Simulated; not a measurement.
# MnCuO2 (C2/m): the volume at zero pressure, part 4 of 4

Where does the pressure of MnCuO2 (C2/m) vanish?

DFT r²SCAN, scalar-relativistic, plane waves, PAW.

## 5. Volume adjusted, run 4

Contents of input.yaml:

```yaml
crystal:
  lattice:
    - [2.8100381347, -1.4430008525, 0.0025061424]
    - [2.8100381347, 1.4430008525, 0.0025061424]
    - [-1.423907742, 0.0, 5.6749084886]
  atoms:
    - { symbol: Mn, position: [0.0, 0.0, 0.0], spin: 3.66 }
    - { symbol: Cu, position: [0.5, 0.5, 0.5], spin: 0.05 }
    - { symbol: O, position: [0.5925157236, 0.5925157236, 0.8203449786] }
    - { symbol: O, position: [0.4074842764, 0.4074842764, 0.1796550214] }
basis:
  ecutwfc: 500
  ecutrho_ratio: 4
kpoints:
  mp_grid: { grid: [14, 14, 6] }
hamiltonian:
  xc: r2scan
scf:
  occupations: { method: gaussian, width: 0.05 }
output:
  forces: true
  stress: true
  eigenvalues: true
  populations: true
magnetization:
  spin_polarized: true
relax:
  f_tol: 0.01
  max_steps: 40
  cell: { stress_tol: 0.1, fix: [volume] }
```

Started as:

```console
> dft run input.yaml --threads 4 --pin off --max-ram 10240MiB --backend cpu --events-out ev --progress --plain --runs-dir out
```

The program printed:

```text
Warning: RAYON_NUM_THREADS=4 ignored (pool sized by the plan → 4); use --threads N
Engine: dft, aarch64-unknown-linux-gnu
Pseudopotentials: kind: paw
Pseudopotential: Mn, paw, valence charge 15, recommended cutoff 500 eV (meta_gga), Mn.paw
Pseudopotential: Cu, paw, valence charge 19, recommended cutoff 500 eV (meta_gga), Cu.paw
Pseudopotential: O, paw, valence charge 6, recommended cutoff 500 eV (meta_gga), O.paw
Functional definition: r2SCAN
  parameter k0 = 0.174
  parameter k1 = 0.065
  parameter a1 = 4.9479
  exchange = r2scan_x(k0 = k0, k1 = k1, a1 = a1)
  correlation = r2scan_c
Crystal: 4 atoms, lattice volume = 46.033 Å³
Basis set: ecut = 500 eV, 1165 PW (Γ), exchange–correlation on 96×96×180 points (64 copies of the dense FFT grid, shifted against one another)
Bands: 30, of which v1, the nominal top of the filled ones, is band 23 counted from 1 (22 counted from 0)
Symmetry: 4 space group operations
Space group: C2/m (ITA 12), of the structure as read, at distance tolerance 3.6e-5 Å
Magnetic group: BNS 12.58 (UNI 65), of the structure as read, at distance tolerance 3.6e-5 Å
k-points: 324 of 1176
Non-local potential: Mn, projectors of the file, l = 0: 3, l = 1: 2, l = 2: 3, l = 3: 1
Non-local potential: Cu, projectors of the file, l = 0: 3, l = 1: 2, l = 2: 3, l = 3: 1
Non-local potential: O, projectors of the file, l = 0: 2, l = 1: 2, l = 2: 1
PAW form: soft (Blöchl's): semilocal exchange-correlation on the pseudo side does not see the compensation charge
PAW frozen core: Mn, regenerated for the run's functional (the file was generated under x = pbe(κ = 0.804, μ = 0.2195149727645171), c = pbe(β = 0.06672455060314922))
PAW frozen core: Cu, regenerated for the run's functional (the file was generated under x = pbe(κ = 0.804, μ = 0.2195149727645171), c = pbe(β = 0.06672455060314922))
PAW frozen core: O, regenerated for the run's functional (the file was generated under x = pbe(κ = 0.804, μ = 0.2195149727645171), c = pbe(β = 0.06672455060314922))
PAW one-centre angular grid: Mn, 590 points (default); XC on 160 Gauss nodes
PAW one-centre angular grid: Cu, 590 points (default); XC on 160 Gauss nodes
PAW one-centre angular grid: O, 302 points (default); XC on 160 Gauss nodes
Initial density: superposition of atomic densities (chi_scale 0.1, normalization cell, long waves kept (reshape's long-wave potential 0.20 eV rms))
Starting moments: Σ|m| = 3.71 μB on 2 of 4 sites
Initial wavefunctions: pseudopotential atomic-orbital guess
Functional: x = r2scan, c = r2scan; τ floored in thin density (d = 2e-4 eV/Å³)
SCF iter   1: F=—  HF=-11672.473753 eV  |F-HF|=—  |Δ(HF+E_count)|=         —  Δρ=8.45e-2 (↑8.45e-2 ↓3.05e-2)  dr2=2.58e0  dr2_τ=2.42e-2  dr2_m=8.57e-1  M=4.000 μB ∫|m|=4.118 μB  β_m=1.00  ethr=3.10e-3  ⟨swp⟩=5.0  Hψ=65884  notcnv=0
Mixer restart at iter 1: flushing history
preconditioner: auto → Kerker (q_TF=auto, 2.728 Å⁻¹)  [metal: Δε(μ)=0.009 eV  Ē_g=11.281 eV  σ=0.050 eV  W_gap=0.10  n_scr=16 (ndim 8)  ℏωp=30.0 eV  f_vac=0.000  D(μ)=0.32/eV (n_scr^D=2)]
spin=Collinear: Kerker preconditioning applied to the charge; magnetization (m = ρ↑ − ρ↓) channel mixes plain (no charge-response kernel on spin).
SCF iter   2: F=—  HF=-11672.634550 eV  |F-HF|=—  |Δ(HF+E_count)|=   1.61e-1  Δρ=2.87e-2 (↑2.64e-2 ↓2.87e-2)  dr2=8.89e-1  dr2_τ=1.77e-2  dr2_m=1.36e-2  M=4.000 μB ∫|m|=4.107 μB  β_m=1.00  ethr=3.10e-3  ⟨swp⟩=2.4  Hψ=42604  notcnv=0  defer=1098  κ⁻¹=1.0e0(r=1)
preconditioner: auto → none  [insulator: Δε(μ)=0.090 eV  Ē_g=11.405 eV  σ=0.050 eV  W_gap=0.76  n_scr=16 (ndim 8)  ℏωp=30.0 eV  f_vac=0.000  D(μ)=0.02/eV (n_scr^D=0)  ε∞_Penn≈7.9]
SCF iter   3: F=—  HF=-11673.036979 eV  |F-HF|=—  |Δ(HF+E_count)|=   4.02e-1  Δρ=1.58e-2 (↑1.58e-2 ↓1.36e-2)  dr2=1.73e-1  dr2_τ=3.65e-3  dr2_m=6.62e-3  M=4.000 μB ∫|m|=4.076 μB  β_m=1.00  ethr=1.93e-3  ⟨swp⟩=2.7  Hψ=32662  notcnv=0  defer=1101  κ⁻¹=3.2e-1(r=2)
SCF iter   4: F=—  HF=-11673.121477 eV  |F-HF|=—  |Δ(HF+E_count)|=         —  Δρ=1.28e-2 (↑1.28e-2 ↓1.19e-2)  dr2=1.13e-1  dr2_τ=1.91e-3  dr2_m=1.73e-3  M=4.000 μB ∫|m|=4.104 μB  β_m=1.00  ethr=3.76e-4  ⟨swp⟩=2.0  Hψ=30976  notcnv=0  defer=1122
Mixer restart at iter 4: flushing history
SCF iter   5: F=—  HF=-11673.177531 eV  |F-HF|=—  |Δ(HF+E_count)|=   5.61e-2  Δρ=7.48e-3 (↑7.48e-3 ↓6.84e-3)  dr2=4.02e-2  dr2_τ=9.11e-4  dr2_m=3.24e-4  M=4.000 μB ∫|m|=4.095 μB  β_m=1.00  ethr=2.45e-4  ⟨swp⟩=2.0  Hψ=26607  notcnv=0  defer=1122  κ⁻¹=1.0e0(r=1)
SCF iter   6: F=—  HF=-11673.194968 eV  |F-HF|=—  |Δ(HF+E_count)|=   1.74e-2  Δρ=6.46e-3 (↑6.46e-3 ↓6.27e-3)  dr2=2.79e-2  dr2_τ=5.24e-4  dr2_m=8.46e-5  M=4.000 μB ∫|m|=4.101 μB  β_m=1.00  ethr=8.75e-5  ⟨swp⟩=2.0  Hψ=31028  notcnv=0  defer=1119  κ⁻¹=4.3e-2(r=2)
SCF iter   7: F=—  HF=-11673.229421 eV  |F-HF|=—  |Δ(HF+E_count)|=   3.45e-2  Δρ=1.37e-3 (↑1.37e-3 ↓1.33e-3)  dr2=1.73e-3  dr2_τ=1.56e-5  dr2_m=1.28e-5  M=4.000 μB ∫|m|=4.099 μB  β_m=1.00  ethr=6.08e-5  ⟨swp⟩=2.0  Hψ=37145  notcnv=0  defer=1119  κ⁻¹=1.3e-3(r=3)
SCF iter   8: F=—  HF=-11673.230133 eV  |F-HF|=—  |Δ(HF+E_count)|=   7.12e-4  Δρ=5.64e-4 (↑5.62e-4 ↓5.64e-4)  dr2=3.41e-4  dr2_τ=2.03e-6  dr2_m=2.86e-6  M=4.000 μB ∫|m|=4.097 μB  β_m=1.00  ethr=3.76e-6  ⟨swp⟩=1.5  Hψ=19800  notcnv=0  defer=1119  κ⁻¹=2.2e-4(r=4)
SCF iter   9: F=—  HF=-11673.230202 eV  |F-HF|=—  |Δ(HF+E_count)|=   6.95e-5  Δρ=1.11e-4 (↑1.06e-4 ↓1.11e-4)  dr2=1.05e-5  dr2_τ=1.28e-7  dr2_m=1.94e-7  M=4.000 μB ∫|m|=4.096 μB  β_m=1.00  ethr=7.41e-7  ⟨swp⟩=1.5  Hψ=19860  notcnv=0  defer=1119  κ⁻¹=2.4e-5(r=5)
SCF iter  10: F=—  HF=-11673.230204 eV  |F-HF|=—  |Δ(HF+E_count)|=   1.66e-6  Δρ=3.16e-5 (↑3.15e-5 ↓3.16e-5)  dr2=8.80e-7  dr2_τ=2.37e-8  dr2_m=1.12e-8  M=4.000 μB ∫|m|=4.096 μB  β_m=1.00  ethr=2.29e-8  ⟨swp⟩=2.5  Hψ=32501  notcnv=0  defer=1119  κ⁻¹=8.9e-6(r=6)
SCF iter  11: F=—  HF=-11673.230204 eV  |F-HF|=—  |Δ(HF+E_count)|=   6.32e-7  Δρ=2.11e-5 (↑2.11e-5 ↓1.81e-5)  dr2=2.80e-7  dr2_τ=6.64e-9  dr2_m=1.33e-8  M=4.000 μB ∫|m|=4.096 μB  β_m=1.00  ethr=1.91e-9  ⟨swp⟩=2.3  Hψ=30577  notcnv=0  defer=1119  κ⁻¹=6.2e-7(r=7)
SCF iter  12: F=—  HF=-11673.230205 eV  |F-HF|=—  |Δ(HF+E_count)|=   4.85e-7  Δρ=7.69e-6 (↑7.69e-6 ↓6.81e-6)  dr2=3.48e-8  dr2_τ=1.25e-9  dr2_m=1.70e-9  M=4.000 μB ∫|m|=4.096 μB  β_m=1.00  ethr=6.08e-10  ⟨swp⟩=2.1  Hψ=30566  notcnv=0  defer=1119  κ⁻¹=1.1e-7(r=8)
SCF iter  13: F=—  HF=-11673.230205 eV  |F-HF|=—  |Δ(HF+E_count)|=   1.54e-7  Δρ=2.56e-6 (↑2.56e-6 ↓1.95e-6)  dr2=4.88e-9  dr2_τ=6.59e-11  dr2_m=1.49e-10  M=4.000 μB ∫|m|=4.096 μB  β_m=1.00  ethr=7.57e-11  ⟨swp⟩=2.0  Hψ=34084  notcnv=0  defer=1119  κ⁻¹=4.0e-8(r=8)
SCF iter  14: F=-11673.230205 eV  HF=-11673.230205 eV  |F-HF|=7.59e-9  |Δ(HF+E_count)|=   1.43e-8  Δρ=1.28e-6 (↑1.28e-6 ↓1.22e-6)  dr2=2.46e-9  dr2_τ=9.92e-12  dr2_m=4.68e-11  M=4.000 μB ∫|m|=4.096 μB  ethr=1.06e-11  ⟨swp⟩=6.9  Hψ=73390  notcnv=0
SCF 1 converged in 14 iterations: F = -11673.230205 eV  dr2 = 2.46e-9
relax step   1: F+E_penalty+E_count = -11673.23020506 eV  Δ(F+E_penalty+E_count) = +0.000e0 eV  max|allowed force component| = 4.921e-2 eV/Å  Δτ_max = 0.0000 Å  P = +0.625 GPa  Ω = 46.033 Å³  fix = [volume]  reactions: volume +0.625 GPa  (14 SCF iters, dr2 threshold 1.00e-7 eV, accepted)
[... 14 lines left out ...]
relax step   2: F+E_penalty+E_count = -11673.23079903 eV  Δ(F+E_penalty+E_count) = -5.940e-4 eV  max|allowed force component| = 3.375e-2 eV/Å  Δτ_max = 0.0026 Å  P = +0.355 GPa  Ω = 46.033 Å³  energy of the carried Pulay correction = -6.773e-18 eV  fix = [volume]  reactions: volume +0.355 GPa  (8 SCF iters, dr2 threshold 4.00e-7 eV, accepted)
[... 11 lines left out ...]
relax step   3: F+E_penalty+E_count = -11673.23114319 eV  Δ(F+E_penalty+E_count) = -3.442e-4 eV  max|allowed force component| = 9.293e-3 eV/Å  Δτ_max = 0.0029 Å  P = +0.049 GPa  Ω = 46.033 Å³  energy of the carried Pulay correction = -6.773e-18 eV  fix = [volume]  reactions: volume +0.049 GPa  (8 SCF iters, dr2 threshold 4.00e-7 eV, accepted)
[... 13 lines left out ...]
relax step   4: F+E_penalty+E_count = -11673.23116056 eV  Δ(F+E_penalty+E_count) = -1.737e-5 eV  max|allowed force component| = 9.336e-3 eV/Å  Δτ_max = 0.0000 Å  P = +0.050 GPa  Ω = 46.033 Å³  fix = [volume]  reactions: volume +0.050 GPa  stress off target by 7.70e-2 GPa on what of the cell is left free  SCF on the basis re-selected at this cell (its energy is not comparable with the rows above)  (9 SCF iters)
basis re-selected at this cell: Δ(F+E_penalty+E_count) = -1.737e-5 eV, ΔP = +0.001 GPa vs the last step (what re-selecting the basis moved, of the pressure what is left beyond the Pulay correction that the steps carried, after the strain that the cell walked since its last selection, with what the two solves' SCF thresholds leave and, on support functions, any second-order correction that the steps lacked; it is no measure of the basis error at this ecutwfc). This SCF's stress stands 7.70e-2 GPa from its target on what of the cell is left free (relax.cell.stress_tol is 1.00e-1 GPa) and its largest allowed force component is 9.34e-3 eV/Å (relax.f_tol is 1.00e-2 eV/Å): within both
SCF converged after 9 iterations
Stability not checked: this state was not tested for a lower state beside it, because the mixer in use, unlike msr1, does not test its closes by its own steps (another_mixer; see scf.mixing.algorithm and scf.lower_state_search)
Magnetization: 4.0000 μB (25.0000 up, 21.0000 down)
Absolute magnetization: 4.1071 μB (∫|ρ↑−ρ↓|, with the PAW one-centre terms)
Spin contamination: 0.0590 ħ² per cell (⟨S²⟩ above its minimum at these occupations)
Per-site moments (μB) at R_I (Å): [(3.3238536969987926, 0.7974645288854255), (-0.0115414909867584, 0.75219008115868), (0.05269908140761293, 0.7521900811586801), (0.05269908140761301, 0.75219008115868)]
Free energy (F): -11673.231161 eV
Harris-Foulkes:  -11673.231161 eV  (|F-HF|=3.09e-11)
Internal energy: -11673.231161 eV  (E = F + TS)
E sigma→0 (E₀):  -11673.231161 eV
Fermi energy:    11.203429 eV
--- Per-component energies (eV) ---
  E_band       = -808.832021
  E_kinetic    = 949.198257
  E_local      = -7649.016445  (includes V_loc(G=0)·N_el)
  E_nonlocal   = 742.943072
  E_hartree    = 3246.396633
  E_xc         = -336.960889
  E_vxc        = -491.862103  (∫ρ·V_xc dr)
  E_paw        = -3312.974323  (= ΣΔE_a)
  E_vpaw       = -885.722291  (= ΣTr[D̂ρ^β])
  E_aug_tail   = 0.002149  (compensation charges beyond the density's cutoff)
  E_vtau       = 32.831990  (kinetic-family band-sum trace: ∫τ·v_τ [+ j·A + Jᵃ·Aᵃ] dr)
  E_ewald      = -5312.171580
  E_core_change = -0.648033  (= ΣΔE_core)
  E_smearing   = -0.000000  (= −TS)
  E_closure    = 0.000000  (closes the sum)
  Σ components = -11673.231161   (vs F -11673.231161, Δ=0.00e0)
--- Forces (eV/Å), atoms counted from 1 ---
  atom   1  Mn     0.00000000     0.00000000     0.00000000
  atom   2  Cu     0.00000000     0.00000000     0.00000000
  atom   3  O      0.00933615    -0.00000000    -0.00080733
  atom   4  O     -0.00933615     0.00000000     0.00080733
  max |Σ_I F_I| component: 1.08e-19 eV/Å
--- Stress (GPa, compression-positive) ---
        0.017481       0.000000      -0.041198
        0.000000       0.120881       0.000000
       -0.041228       0.000000       0.010612
  P = ⅓ Tr σ = 0.0497 GPa (0.497 kbar)
--- Band table (eV; the first three rows and the last of 648) ---
  k-point 0 ↑: bands = ["-104.9506", "-74.7571", "-60.9503", "-60.7237", "-60.6954", "-42.2351", "-42.1749", "-42.1745", "-10.5322", "-9.1624", "2.2269", "4.2374", "4.3693", "6.6007", "6.9829", "7.1542", "7.4879", "7.6527", "7.6673", "8.1739", "8.5406", "8.5716", "8.8368", "8.8703", "11.0538", "12.7021", "13.0928", "17.2413", "19.0372", "23.8365"]
[... 3 lines left out ...]
--- Relaxed structure (3 steps of the walk, 3 accepted, 1 SCFs on fresh bases) ---
  F+E_penalty+E_count = -11673.23116056 eV   max|allowed force component| = 9.336e-3 eV/Å   (the final SCF, on the basis selected at the relaxed cell)
  cell:  # Å, volume = 46.0325 Å³
    - [2.7988119973870207, -1.4442445301031006, 0.0033021633843643627]
    - [2.7988119973870207, 1.4442445301031006, 0.0033021633843643597]
    - [-1.41662720844391, -5.806364331767743e-18, 5.692366850265071]
  atoms:
    - { symbol: Mn, position: [9.64363786804702e-21, 9.643637868046954e-21, -8.517610389633077e-24] }
    - { symbol: Cu, position: [0.5, 0.5, 0.4999999999999999] }
    - { symbol: O, position: [0.5931830295895261, 0.5931830295895261, 0.8200069843150424] }
    - { symbol: O, position: [0.4068169704104741, 0.4068169704104741, 0.1799930156849575] }
--- Löwdin populations: 4 sites ---
  site symbol       q [e]    m [muB]
     0     Mn     13.5859     3.7939
     1     Cu     18.3920     0.0135
     2      O      6.9182     0.0831
     3      O      6.9182     0.0831
  spilling = 0.004037 (of n_electrons = 46.000000)
```

Run time: 2.2 min. Hardware: 4 threads of Arm Neoverse V1, shared host; peak memory 1.2 GiB.

Relaxation path:

```csv
step,energy from step 1 (meV/atom),largest force component (eV/Å),pressure (GPa),volume (Å³/atom)
1,0.0,0.049,0.63,11.508
2,-0.1,0.034,0.36,11.508
3,-0.2,0.009,0.05,11.508
4,-0.2,0.009,0.05,11.508
```

Step 1 is the start. Step 4 repeats the geometry before it on a plane-wave basis chosen anew for the final cell, which leaves the energy as it was.

This gives: volume 11.508 Å³/atom, pressure 0.05 GPa, gap on the mesh 0.31 eV, moments in the atoms' spheres Mn 3.32; O 0.05 μB.

## 6. The runs together

```csv
run,functional,volume (Å³/atom),pressure (GPa),energy from the first of its functional (meV/atom),k mesh
1,PBE,11.921,0.01,0.0,8×8×4
2,r2SCAN,11.921,-3.62,0.0,14×14×6
3,r2SCAN,11.634,-1.18,-4.3,14×14×6
4,r2SCAN,11.508,0.05,-4.8,14×14×6
```

The functional changes along the chain: a cheaper one finds the volume first.

## 7. Summary of results

What follows sums up all 4 parts. Changes of volume or cell count from the first structure of part 1.

| quantity | value |
| --- | --- |
| volume | 11.508 Å³/atom |
| pressure | 0.05 GPa |
| conventional cell | a = 5.598 Å, b = 2.888 Å, c = 5.866 Å, α = 90.00°, β = 103.91°, γ = 90.00° |
| gap on the mesh | 0.31 eV |
| moments in the spheres | Mn 3.32; O 0.05 μB |

The volume went from 11.49 to 11.51 Å³/atom (+0.1 %), where 0.05 GPa is left. Only the order of the starting moments is followed; others weren't tried in this session.

These are semilocal Kohn-Sham gaps, which aren't the measured quantity. Such gaps usually fall short of the measured ones.
